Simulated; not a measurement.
# LuScSe3: what a guessed cell relaxes into, part 3 of 3

Aim: relax a trial structure of LuScSe3 and see where it ends.

DFT PBE, scalar-relativistic, plane waves, PAW. Earlier steps stand in the parts before.

## Step 4: Spin check on a coarse mesh

input.yaml reads:

```yaml
crystal:
  lattice:
    - [5.0709395397, 0.0, 0.0]
    - [0.0, 5.0709395397, 0.0]
    - [0.0, 0.0, 5.0709395397]
  atoms:
    - { symbol: Lu, position: [0.0, 0.0, 0.0] }
    - { symbol: Sc, position: [0.5, 0.5, 0.5], spin: 1.0 }
    - { symbol: Se, position: [0.0, 0.5, 0.5] }
    - { symbol: Se, position: [0.5, 0.5, 0.0] }
    - { symbol: Se, position: [0.5, 0.0, 0.5] }
basis:
  ecutwfc: 420
kpoints:
  mp_grid: { grid: [4, 4, 4] }
hamiltonian:
  xc: pbe
scf:
  occupations: { method: gaussian, width: 0.1 }
  lower_state_search: "off"
output:
  forces: true
  stress: true
  eigenvalues: true
  populations: true
magnetization:
  spin_polarized: true
```

On the command line:

```sh
dft run input.yaml --threads 1 --pin off --max-ram 2048MiB --backend cpu --events-out ev --progress --plain --runs-dir out
```

Standard output, shortened:

```text
[...]
SCF converged after 16 iterations
Magnetization: 0.0000 μB (42.0000 up, 42.0000 down)
Absolute magnetization: 0.0000 μB (∫|ρ↑−ρ↓|, with the PAW one-centre terms)
Spin contamination: 0.0000 ħ² per cell (⟨S²⟩ above its minimum at these occupations)
[...]
        0.000000       0.263532      -0.000000
        0.000000      -0.000000       0.263532
  P = ⅓ Tr σ = 0.2635 GPa (2.635 kbar)
--- Band table (eV; the first three rows and the last of 20) ---
[...]
--- Löwdin populations: 5 sites ---
  site symbol       q [e]    m [muB]
     0     Lu     24.0092    -0.0000
     1     Sc     10.3900    -0.0000
     2     Se     16.4770     0.0000
     3     Se     16.4770     0.0000
     4     Se     16.4770     0.0000
  spilling = 0.002020 (of n_electrons = 84.000000)
```

Wall time 15 s (1 thread of Arm Neoverse V2, shared host); peak memory 0.48 GiB.

Site by site:

```
atom  Löwdin electrons
 Lu1             24.01
 Sc2             10.39
 Se3             16.48
 Se4             16.48
 Se5             16.48
```

The Löwdin counts miss 0.17 of the 84 electrons, which the atomic orbitals do not span, so they are no charges.

The same cell is solved with trial moments on Sc. The largest site moment that stays is 0.00 μB and the cell's total 0.00 μB. The workflow keeps spin only above 0.25 μB on a site, so the next run goes without spin.

## Step 5: Final relaxation

The end of the coarse run is made exact in the group found at a tolerance of 0.06 Å and reduced to its primitive cell.

input.yaml reads:

```yaml
crystal:
  lattice:
    - [5.0709395397, 0.0, 0.0]
    - [0.0, 5.0709395397, 0.0]
    - [0.0, 0.0, 5.0709395397]
  atoms:
    - { symbol: Lu, position: [0.0, 0.0, 0.0] }
    - { symbol: Sc, position: [0.5, 0.5, 0.5] }
    - { symbol: Se, position: [0.0, 0.5, 0.5] }
    - { symbol: Se, position: [0.5, 0.5, 0.0] }
    - { symbol: Se, position: [0.5, 0.0, 0.5] }
basis:
  ecutwfc: 420
kpoints:
  mp_grid: { grid: [8, 8, 8] }
hamiltonian:
  xc: pbe
scf:
  occupations: { method: gaussian, width: 0.1 }
output:
  forces: true
  stress: true
  eigenvalues: true
  write_density: true
  write_potential: true
  elf: true
  volumetric_format: npy
relax:
  adjacent_minimum: "off"
  f_tol: 0.01
  max_steps: 80
  cell: { stress_tol: 0.05 }
```

On the command line:

```sh
dft run input.yaml --threads 1 --pin off --max-ram 2048MiB --backend cpu --events-out ev --progress --plain --runs-dir out
```

Standard output:

```text
Warning: RAYON_NUM_THREADS=1 ignored (pool sized by the plan → 1); use --threads N
Engine: dft, aarch64-unknown-linux-gnu
Pseudopotentials: kind: paw
Pseudopotential: Lu, paw, valence charge 25, recommended cutoff 420 eV (normal), Lu.paw
Pseudopotential: Sc, paw, valence charge 11, recommended cutoff 420 eV (normal), Sc.paw
Pseudopotential: Se, paw, valence charge 16, recommended cutoff 420 eV (normal), Se.paw
Functional definition: PBE
  parameter kappa = 0.804
  parameter beta = 0.06672455060314922
  exchange = pbe_x(kappa = kappa, mu = beta*pi^2/3)
  correlation = pbe_c(beta = beta)
Crystal: 5 atoms, lattice volume = 130.396 Å³
Basis set: ecut = 420 eV, 2517 PW (Γ), exchange–correlation on 72×72×72 points (8 copies of the dense FFT grid, shifted against one another)
Bands: 51, of which v1, the nominal top of the filled ones, is band 42 counted from 1 (41 counted from 0)
Symmetry: 48 space group operations
Space group: Pm-3m (ITA 221), of the structure as read, at distance tolerance 5.1e-5 Å
k-points: 35 of 512
Non-local potential: Lu, projectors of the file, l = 0: 3, l = 1: 2, l = 2: 2, l = 3: 3
Non-local potential: Sc, projectors of the file, l = 0: 3, l = 1: 2, l = 2: 3, l = 3: 1
Non-local potential: Se, projectors of the file, l = 0: 2, l = 1: 2, l = 2: 3, l = 3: 1
PAW form: soft (Blöchl's): semilocal exchange-correlation on the pseudo side does not see the compensation charge
PAW one-centre angular grid: Lu, 590 points (default); XC on 64 Gauss nodes
PAW one-centre angular grid: Sc, 590 points (default); XC on 64 Gauss nodes
PAW one-centre angular grid: Se, 590 points (default); XC on 64 Gauss nodes
Initial density: superposition of atomic densities (neutral atoms: chi_scale 0, normalization atom), corrected by the library's trained network
Initial wavefunctions: pseudopotential atomic-orbital guess
Functional: x = pbe(κ = 0.804, μ = 0.2195149727645171), c = pbe(β = 0.06672455060314922)
SCF iter   1: F=—  HF=-33280.383065 eV  |F-HF|=—  |Δ(HF+E_count)|=         —  Δρ=2.01e-3  dr2=1.24e-2  ethr=1.77e-3  ⟨swp⟩=6.8  Hψ=6358  notcnv=0
preconditioner: auto → Kerker (q_TF=auto, 2.535 Å⁻¹)  [metal: Δε(μ)=0.010 eV  Ē_g=8.033 eV  σ=0.100 eV  W_gap=0.06  n_scr=32 (ndim 8)  ℏωp=20.0 eV  f_vac=0.013  D(μ)=0.93/eV (n_scr^D=0)]
SCF iter   2: F=—  HF=-33280.379412 eV  |F-HF|=—  |Δ(HF+E_count)|=   3.65e-3  Δρ=1.29e-3  dr2=5.42e-3  ethr=1.48e-5  ⟨swp⟩=2.1  Hψ=3597  notcnv=0  defer=6
SCF iter   3: F=—  HF=-33280.378620 eV  |F-HF|=—  |Δ(HF+E_count)|=   7.92e-4  Δρ=6.74e-4  dr2=1.88e-3  ethr=6.46e-6  ⟨swp⟩=2.0  Hψ=3048  notcnv=0  defer=6
SCF iter   4: F=—  HF=-33280.378354 eV  |F-HF|=—  |Δ(HF+E_count)|=   2.67e-4  Δρ=3.72e-4  dr2=4.72e-4  ethr=2.24e-6  ⟨swp⟩=2.0  Hψ=2176  notcnv=0  defer=6
SCF iter   5: F=—  HF=-33280.378278 eV  |F-HF|=—  |Δ(HF+E_count)|=   7.56e-5  Δρ=1.27e-4  dr2=4.02e-5  ethr=5.62e-7  ⟨swp⟩=2.0  Hψ=2847  notcnv=0  defer=6
SCF iter   6: F=—  HF=-33280.378172 eV  |F-HF|=—  |Δ(HF+E_count)|=   1.07e-4  Δρ=4.77e-5  dr2=5.83e-6  ethr=4.79e-8  ⟨swp⟩=2.2  Hψ=2959  notcnv=0  defer=6
SCF iter   7: F=—  HF=-33280.378170 eV  |F-HF|=—  |Δ(HF+E_count)|=   1.41e-6  Δρ=1.92e-5  dr2=5.82e-7  ethr=6.94e-9  ⟨swp⟩=3.0  Hψ=3430  notcnv=0  defer=6
SCF iter   8: F=—  HF=-33280.378170 eV  |F-HF|=—  |Δ(HF+E_count)|=   9.19e-8  Δρ=7.79e-6  dr2=1.24e-7  ethr=6.93e-10  ⟨swp⟩=2.8  Hψ=3403  notcnv=0  defer=6
SCF iter   9: F=—  HF=-33280.378170 eV  |F-HF|=—  |Δ(HF+E_count)|=   2.52e-7  Δρ=2.33e-6  dr2=9.15e-9  ethr=1.19e-10  ⟨swp⟩=16.1  Hψ=18720  notcnv=0
SCF iter  10: F=-33280.378170 eV  HF=-33280.378170 eV  |F-HF|=7.28e-12  |Δ(HF+E_count)|=   4.81e-8  Δρ=4.44e-7  dr2=3.12e-10  ethr=1.09e-11  ⟨swp⟩=10.0  Hψ=13325  notcnv=0
SCF 1 converged in 10 iterations: F = -33280.378170 eV  dr2 = 3.12e-10
  Residual-converged pass: ⟨swp⟩=1.0  Hψ=1926  notcnv=0  max |occ|·‖R‖ = 6.9e-9 eV (tolerance 1.0e-8 eV)  dr2=3.12e-10  dr2_onsite=1.15e-10  max |Δocc| = 1.7e-12
relax step   1: F+E_penalty+E_count = -33280.37816978 eV  Δ(F+E_penalty+E_count) = +0.000e0 eV  max|allowed force component| = 6.237e-29 eV/Å  Δτ_max = 0.0000 Å  P = +0.190 GPa  Ω = 130.396 Å³  (10 SCF iters, dr2 threshold 1.00e-7 eV, accepted)
Crystal: 5 atoms, lattice volume = 130.884 Å³
Initial density: handed on by an earlier stage of this run
Initial wavefunctions: those handed on with the density
iter 1 solved again at ethr=4.21e-7 eV; its pass at ethr=3.10e-3 eV (dr2=3.54e-4 eV) is discarded
SCF iter   1: F=—  HF=-33280.378523 eV  |F-HF|=—  |Δ(HF+E_count)|=         —  Δρ=3.51e-4  dr2=3.54e-4  ethr=4.21e-7  ⟨swp⟩=2.9  Hψ=8302  notcnv=0
preconditioner: auto → Kerker (q_TF=auto, 2.534 Å⁻¹)  [metal: Δε(μ)=0.074 eV  Ē_g=8.042 eV  σ=0.100 eV  W_gap=0.37  n_scr=32 (ndim 8)  ℏωp=20.0 eV  f_vac=0.013  D(μ)=0.97/eV (n_scr^D=0)]
SCF iter   2: F=—  HF=-33280.378446 eV  |F-HF|=—  |Δ(HF+E_count)|=   7.72e-5  Δρ=1.49e-4  dr2=6.78e-5  ethr=4.21e-7  ⟨swp⟩=2.5  Hψ=2636  notcnv=0
SCF iter   3: F=—  HF=-33280.378335 eV  |F-HF|=—  |Δ(HF+E_count)|=   1.11e-4  Δρ=8.04e-5  dr2=1.49e-5  ethr=8.07e-8  ⟨swp⟩=2.0  Hψ=2810  notcnv=0
SCF iter   4: F=—  HF=-33280.378328 eV  |F-HF|=—  |Δ(HF+E_count)|=   6.84e-6  Δρ=5.39e-5  dr2=6.40e-6  ethr=1.77e-8  ⟨swp⟩=2.7  Hψ=3253  notcnv=0
SCF iter   5: F=—  HF=-33280.378327 eV  |F-HF|=—  |Δ(HF+E_count)|=   1.06e-6  Δρ=2.05e-5  dr2=1.53e-6  ethr=7.62e-9  ⟨swp⟩=2.0  Hψ=3090  notcnv=0
SCF iter   6: F=—  HF=-33280.378327 eV  |F-HF|=—  |Δ(HF+E_count)|=   1.53e-7  Δρ=7.80e-6  dr2=1.47e-7  ethr=1.82e-9  ⟨swp⟩=2.4  Hψ=3145  notcnv=0
SCF iter   7: F=-33280.378327 eV  HF=-33280.378327 eV  |F-HF|=3.06e-9  |Δ(HF+E_count)|=   2.89e-9  Δρ=3.99e-6  dr2=3.17e-8  ethr=1.07e-10  ⟨swp⟩=10.9  Hψ=15243  notcnv=0
SCF 2 converged in 7 iterations: F = -33280.378327 eV  dr2 = 3.17e-8
  Residual-converged pass: ⟨swp⟩=1.0  Hψ=1926  notcnv=0  max |occ|·‖R‖ = 7.0e-9 eV (tolerance 1.0e-8 eV)  dr2=3.17e-8  dr2_onsite=3.48e-8  max |Δocc| = 9.3e-12
relax step   2: F+E_penalty+E_count = -33280.37832689 eV  Δ(F+E_penalty+E_count) = -1.571e-4 eV  max|allowed force component| = 1.047e-29 eV/Å  Δτ_max = 0.0000 Å  P = -0.042 GPa  Ω = 130.884 Å³  energy of the carried Pulay correction = -6.764e-5 eV  (7 SCF iters, dr2 threshold 9.03e-8 eV, accepted)
Initial wavefunctions: pseudopotential atomic-orbital guess (no wavefunctions were taken with the density)
iter 1 solved again at ethr=7.36e-8 eV; its pass at ethr=3.10e-3 eV (dr2=6.18e-5 eV) is discarded
SCF iter   1: F=—  HF=-33280.378486 eV  |F-HF|=—  |Δ(HF+E_count)|=         —  Δρ=5.88e-6  dr2=3.90e-8  ethr=7.36e-8  ⟨swp⟩=4.9  Hψ=13164  notcnv=0
preconditioner: auto → Kerker (q_TF=auto, 2.534 Å⁻¹)  [metal: Δε(μ)=0.074 eV  Ē_g=8.041 eV  σ=0.100 eV  W_gap=0.38  n_scr=32 (ndim 8)  ℏωp=20.0 eV  f_vac=0.013  D(μ)=0.97/eV (n_scr^D=0)]
SCF iter   2: F=—  HF=-33280.378393 eV  |F-HF|=—  |Δ(HF+E_count)|=   9.33e-5  Δρ=5.24e-6  dr2=2.53e-8  ethr=4.64e-11  ⟨swp⟩=3.9  Hψ=5344  notcnv=0
SCF iter   3: F=—  HF=-33280.378393 eV  |F-HF|=—  |Δ(HF+E_count)|=   1.91e-9  Δρ=2.95e-6  dr2=1.27e-8  ethr=3.01e-11  ⟨swp⟩=2.0  Hψ=2396  notcnv=0
SCF iter   4: F=—  HF=-33280.378393 eV  |F-HF|=—  |Δ(HF+E_count)|=   6.29e-9  Δρ=1.20e-6  dr2=3.77e-9  ethr=1.52e-11  ⟨swp⟩=2.0  Hψ=3220  notcnv=0
SCF iter   5: F=—  HF=-33280.378393 eV  |F-HF|=—  |Δ(HF+E_count)|=   1.00e-9  Δρ=8.91e-7  dr2=1.05e-9  ethr=4.49e-12  ⟨swp⟩=2.0  Hψ=2399  notcnv=0
SCF iter   6: F=—  HF=-33280.378393 eV  |F-HF|=—  |Δ(HF+E_count)|=  6.48e-10  Δρ=2.47e-7  dr2=1.86e-10  ethr=1.25e-12  ⟨swp⟩=2.7  Hψ=3273  notcnv=0
SCF iter   7: F=-33280.378393 eV  HF=-33280.378393 eV  |F-HF|=1.46e-11  |Δ(HF+E_count)|=  7.28e-12  Δρ=9.40e-8  dr2=1.13e-11  ethr=1.00e-12  ⟨swp⟩=6.9  Hψ=12656  notcnv=0
SCF 3 converged in 7 iterations: F = -33280.378393 eV  dr2 = 1.13e-11
relax step   3: F+E_penalty+E_count = -33280.37839278 eV  Δ(F+E_penalty+E_count) = -6.590e-5 eV  max|allowed force component| = 1.262e-29 eV/Å  Δτ_max = 0.0000 Å  P = -0.041 GPa  Ω = 130.884 Å³  stress off target by 4.14e-2 GPa  SCF on the basis re-selected at this cell (its energy is not comparable with the rows above)  (7 SCF iters)
basis re-selected at this cell: Δ(F+E_penalty+E_count) = -6.590e-5 eV, ΔP = +0.000 GPa vs the last step (what re-selecting the basis moved, of the pressure what is left beyond the Pulay correction that the steps carried, after the strain that the cell walked since its last selection, with what the two solves' SCF thresholds leave and, on support functions, any second-order correction that the steps lacked; it is no measure of the basis error at this ecutwfc). This SCF's stress stands 4.14e-2 GPa from its target on what of the cell is left free (relax.cell.stress_tol is 5.00e-2 GPa) and its largest allowed force component is 1.26e-29 eV/Å (relax.f_tol is 1.00e-2 eV/Å): within both
SCF converged after 7 iterations
Free energy (F): -33280.378393 eV
Harris-Foulkes:  -33280.378393 eV  (|F-HF|=1.46e-11)
Internal energy: -33280.373522 eV  (E = F + TS)
E sigma→0 (E₀):  -33280.375958 eV
Entropy (-TS):   -0.004871 eV (-0.974 meV/atom)
Fermi energy:    9.489289 eV
--- Per-component energies (eV) ---
  E_band       = -1394.300482
  E_kinetic    = 1030.519265
  E_local      = -15231.620632  (includes V_loc(G=0)·N_el)
  E_nonlocal   = -1131.787514
  E_hartree    = 6858.819380
  E_xc         = -635.124227
  E_vxc        = -681.898909  (∫ρ·V_xc dr)
  E_paw        = -14059.247718  (= ΣΔE_a)
  E_vpaw       = 902.850474  (= ΣTr[D̂ρ^β])
  E_aug_tail   = -0.001719  (compensation charges beyond the density's cutoff)
  E_ewald      = -10111.930357
  E_smearing   = -0.004871  (= −TS)
  E_closure    = 0.000000  (closes the sum)
  Σ components = -33280.378393   (vs F -33280.378393, Δ=0.00e0)
--- Forces (eV/Å), atoms counted from 1 ---
  atom   1  Lu    -0.00000000    -0.00000000    -0.00000000
  atom   2  Sc    -0.00000000     0.00000000    -0.00000000
  atom   3  Se    -0.00000000    -0.00000000    -0.00000000
  atom   4  Se     0.00000000     0.00000000     0.00000000
  atom   5  Se    -0.00000000     0.00000000     0.00000000
  max |Σ_I F_I| component: 2.10e-29 eV/Å
--- Stress (GPa, compression-positive) ---
       -0.041366       0.000000       0.000000
        0.000000      -0.041366       0.000000
        0.000000       0.000000      -0.041366
  P = ⅓ Tr σ = -0.0414 GPa (-0.414 kbar)
--- Band table (eV; the first three rows and the last of 35) ---
  k-point 0: bands = ["-49.2588", "-39.6885", "-37.5102", "-37.5102", "-37.5102", "-37.5100", "-37.5100", "-37.5090", "-37.4697", "-37.4697", "-37.4697", "-37.4675", "-37.4675", "-37.4675", "-37.4665", "-37.4665", "-37.4591", "-19.7847", "-19.7847", "-19.7847", "-18.3850", "-18.3850", "-18.3850", "-3.8341", "-2.4887", "-2.4887", "2.0761", "2.0761", "2.0761", "2.0775", "2.0775", "2.0775", "2.0813", "5.7542", "5.7542", "5.7542", "8.2629", "8.2629", "8.2629", "8.8974", "9.1973", "9.1973", "9.1973", "10.1251", "10.1251", "10.1251", "10.2487", "10.2487", "11.6628", "11.6628", "11.6628"]
  k-point 1: bands = ["-49.2588", "-39.6882", "-37.5102", "-37.5102", "-37.5102", "-37.5100", "-37.5099", "-37.5090", "-37.4697", "-37.4696", "-37.4696", "-37.4676", "-37.4676", "-37.4675", "-37.4666", "-37.4665", "-37.4595", "-19.7851", "-19.7847", "-19.7847", "-18.3860", "-18.3849", "-18.3849", "-3.7830", "-2.5098", "-2.4842", "2.0762", "2.0762", "2.0768", "2.0774", "2.0777", "2.0777", "2.0812", "5.6677", "5.7900", "5.7900", "8.0210", "8.0262", "8.0262", "8.3735", "9.0721", "9.0721", "9.5711", "10.1749", "10.3483", "10.5138", "10.5138", "10.5804", "11.5937", "11.7974", "11.7974"]
  k-point 2: bands = ["-49.2588", "-39.6874", "-37.5102", "-37.5102", "-37.5102", "-37.5100", "-37.5098", "-37.5091", "-37.4697", "-37.4694", "-37.4694", "-37.4678", "-37.4678", "-37.4675", "-37.4668", "-37.4665", "-37.4604", "-19.7858", "-19.7846", "-19.7846", "-18.3884", "-18.3848", "-18.3848", "-3.6460", "-2.5751", "-2.4732", "2.0766", "2.0766", "2.0773", "2.0783", "2.0783", "2.0788", "2.0811", "5.5484", "5.8946", "5.8946", "7.4585", "7.5575", "7.5575", "7.6023", "8.9102", "8.9102", "10.3199", "10.3386", "10.6179", "11.2282", "11.2455", "11.2455", "11.4024", "12.1222", "12.1222"]
  k-point 34: bands = ["-49.2588", "-39.6815", "-37.5105", "-37.5100", "-37.5100", "-37.5096", "-37.5096", "-37.5096", "-37.4691", "-37.4691", "-37.4691", "-37.4684", "-37.4684", "-37.4684", "-37.4671", "-37.4671", "-37.4671", "-19.7864", "-19.7864", "-19.7864", "-18.3906", "-18.3906", "-18.3906", "-2.6300", "-2.6300", "-2.6300", "2.0776", "2.0781", "2.0781", "2.0781", "2.0782", "2.0782", "2.0782", "4.3535", "5.2238", "5.2238", "5.2238", "6.7123", "6.7123", "8.8804", "9.6930", "9.6930", "9.6930", "10.9879", "10.9879", "10.9879", "11.4162", "11.4162", "12.6443", "12.6443", "12.6443"]
--- Relaxed structure (2 steps of the walk, 2 accepted, 1 SCFs on fresh bases) ---
  F+E_penalty+E_count = -33280.37839278 eV   max|allowed force component| = 1.262e-29 eV/Å   (the final SCF, on the basis selected at the relaxed cell)
  cell:  # Å, volume = 130.8837 Å³
    - [5.077250303609105, 9.629649721936178e-35, -1.6049416203226965e-35]
    - [9.629649721936178e-35, 5.077250303609105, 0.0]
    - [-1.6049416203226965e-35, 0.0, 5.077250303609105]
  atoms:
    - { symbol: Lu, position: [-1.898987287571935e-36, 1.7723881350671395e-35, 2.8484809313579024e-36] }
    - { symbol: Sc, position: [0.5, 0.5, 0.5] }
    - { symbol: Se, position: [-1.8515126053826366e-35, 0.5, 0.5] }
    - { symbol: Se, position: [0.5, 0.5, 1.265991525047957e-36] }
    - { symbol: Se, position: [0.5, 1.1393923725431612e-35, 0.5] }
```

Run time: 51 s. Hardware: 1 thread of Arm Neoverse V2, shared host; peak memory 0.53 GiB.

Step by step:

| step | energy from step 1 (eV/cell) | largest force component (eV/Å) | pressure (GPa) | volume (Å³) |
| --- | --- | --- | --- | --- |
| 1 | 0.0000 | 0.0000 | 0.19 | 130.40 |
| 2 | -0.0002 | 0.0000 | -0.04 | 130.88 |
| 3 | -0.0002 | 0.0000 | -0.04 | 130.88 |

Step 1 is the start. Step 3 repeats the geometry before it on a plane-wave basis chosen anew for that cell, so its energy need not be comparable with the rows above.

|  | before | after | change |
| --- | --- | --- | --- |
| a (Å) | 5.071 | 5.077 | +0.1 % |
| b (Å) | 5.071 | 5.077 | +0.1 % |
| c (Å) | 5.071 | 5.077 | +0.1 % |
| volume (Å³/atom) | 26.08 | 26.18 | +0.4 % |
| shortest distance (Å) | 2.535 | 2.539 | +0.1 % |
| space group (0.01 Å) | Pm-3m | Pm-3m | same |

Forces and stress were held to the start's 48 operations: a distortion of lower symmetry was not tested.

Density in a lattice plane of the grid's cell (edges 5.08 and 5.08 Å, at 0.500 of the third edge), which holds Sc and Se.

Ten even steps from ' ' (0.03 e/Å³) to '@' (45.28 e/Å³):
```
                    ..--++--..                  
                      ......                    
                                                
                                                
                                                
                                                
                                                
....                                          ..
++--..              ..........              ..--
@@**::              ..........              ::**
++--..              ..........              ..--
....                                          ..
                                                
                                                
                                                
                                                
                                                
                      ......                    
                    ..--++--..                  
                    ::**@@**::                  
```
Columns run along the first of these edges and rows up along the second, over one cell in 24 and 20 even steps from the bottom left corner. Atoms in the plane (fractional): Sc at (0.50, 0.50), Se at (1.00, 0.50), Se at (0.50, 0.00).

ELF in the same plane.

Ten even steps from '0' (0.00) to '9' (0.83):
```
000125789864346898752100
000113689987778998631100
221112478999999987421112
553211247899999874211235
877532123455555432123577
998864211112221111246889
999987410246764201478999
678998512588888521589987
247999524885358842599974
125999535872027853599952
247999524885358842599974
678998512588888521589987
999987410246764201478999
998864211112221111246889
877532123455555432123577
553211247899999874211235
221112478999999987421112
000113689987778998631100
000125789864346898752100
000135889852125898853100
```
Columns run along the first of these edges and rows up along the second, over one cell in 24 and 20 even steps from the bottom left corner. Atoms in the plane (fractional): Sc at (0.50, 0.50), Se at (1.00, 0.50), Se at (0.50, 0.00).

Both are smooth fields of the valence electrons: close to the nuclei they are not physical.

Maxima of ELF outside the ion cores: 0.83 in the shell around Se, 0.8 Å from Se.

## Step 6: Outcome

What follows sums up all 3 parts. Changes of volume or cell count from the first structure of part 1.

```
                              quantity                                                                      value
symmetry at the end (tolerance 0.05 Å)                                                space group Pm-3m (No. 221)
                     conventional cell  a = 5.077 Å, b = 5.077 Å, c = 5.077 Å, α = 90.00°, β = 90.00°, γ = 90.00°
                                volume                                                              26.18 Å³/atom
              energy over the elements                                                              -0.98 eV/atom
                       gap on the mesh                                                               none (metal)
```

**Reading.** The space group Pm-3m (No. 221) is kept, and the volume per atom grows by 27.5 % from the first guess. A negative formation energy is needed for stability but isn't enough; other structures and compounds were not set against it here. No finished test with a distortion of lower symmetry is shown, so the end may be a saddle point. Spin-orbit coupling is left out for Lu. Other magnetic orders were not searched.
